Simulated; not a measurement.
# GdCu2 under changes of volume

One of the cells (17.952 Å³/atom); the others are scaled copies at fixed shape and fractional positions:

```xyz
6
Lattice="-2.1517 3.4412 3.6367 2.1517 -3.4412 3.6367 2.1517 3.4412 -3.6367" Properties=species:S:1:pos:R:3 pbc="T T T"
Gd    0.0000    1.7206    0.3154
Gd    2.1517    1.7206    3.3213
Cu    2.1517    3.0696   -1.2000
Cu    0.0000    0.3716    4.8367
Cu    2.1517   -0.3716    1.2000
Cu    0.0000    3.8128    2.4366
```

The cell is a database's computed one.

| Item | Value |
| --- | --- |
| Program | unnamed code |
| Functional | PBEsol |
| Potentials or basis | built-in PAW |
| Cutoff | 420 eV (not typed: the program's choice for these potentials) |
| k mesh | 7 × 7 × 7 |
| Occupations | fermi-dirac, width 0.05 eV |
| Spin | collinear spin, ferromagnetic start |
| Starting moments | [7.0, 7.0, 0.6, 0.6, 0.6, 0.6] μB |

```csv
volume (Å³/atom),energy over the lowest point (meV/atom),pressure (GPa),moment (μB per cell),largest force (eV/Å)
16.874,4.58,3.1,14.31,0.063
17.234,0.04,1.0,14.32,0.024
17.593,0.00,-0.9,14.32,0.015
17.952,4.00,-2.6,14.33,0.045
18.311,11.62,-4.1,14.33,0.075
18.670,22.47,-5.5,14.33,0.103
19.029,?,?,?,?
```

What does the run at 19.029 Å³/atom give?

Energy over the lowest point 36.20 meV/atom; pressure -6.7 GPa; moment 14.33 μB per cell; largest force 0.128 eV/Å.

Worked out: A Birch-Murnaghan fit of order 3 (a polynomial in V^(-2/3)) to the other rows has its minimum at 17.41 Å³/atom with B0 = V·E''(V) = 92 GPa and B' = 4.3 at fixed shape and positions, which overstates the stiffness. It gives 36.24 meV/atom at 19.029 Å³/atom, against the run's 36.20, and -dE/dV = -6.7 GPa, against -6.7. 

Energies are extrapolated to zero smearing.

Caveats: without U or exact exchange the f levels are misplaced, which can shift volumes; the PAW data sets come from PBE, with cores solved anew for the run's functional, which leaves a small shift of forces and pressure.

Timing: 7 timed runs behind this (PBEsol single point; inputs of 6 atoms) took 67 to 92 s of wall time each (median 78 s), on 2 threads of Arm Neoverse V2. Launch command: `dft run input.yaml --threads 2 --pin off --max-ram 5632MiB --backend cpu --events-out ev --progress --plain --runs-dir out`. The hosts were shared, and the program was a development build.
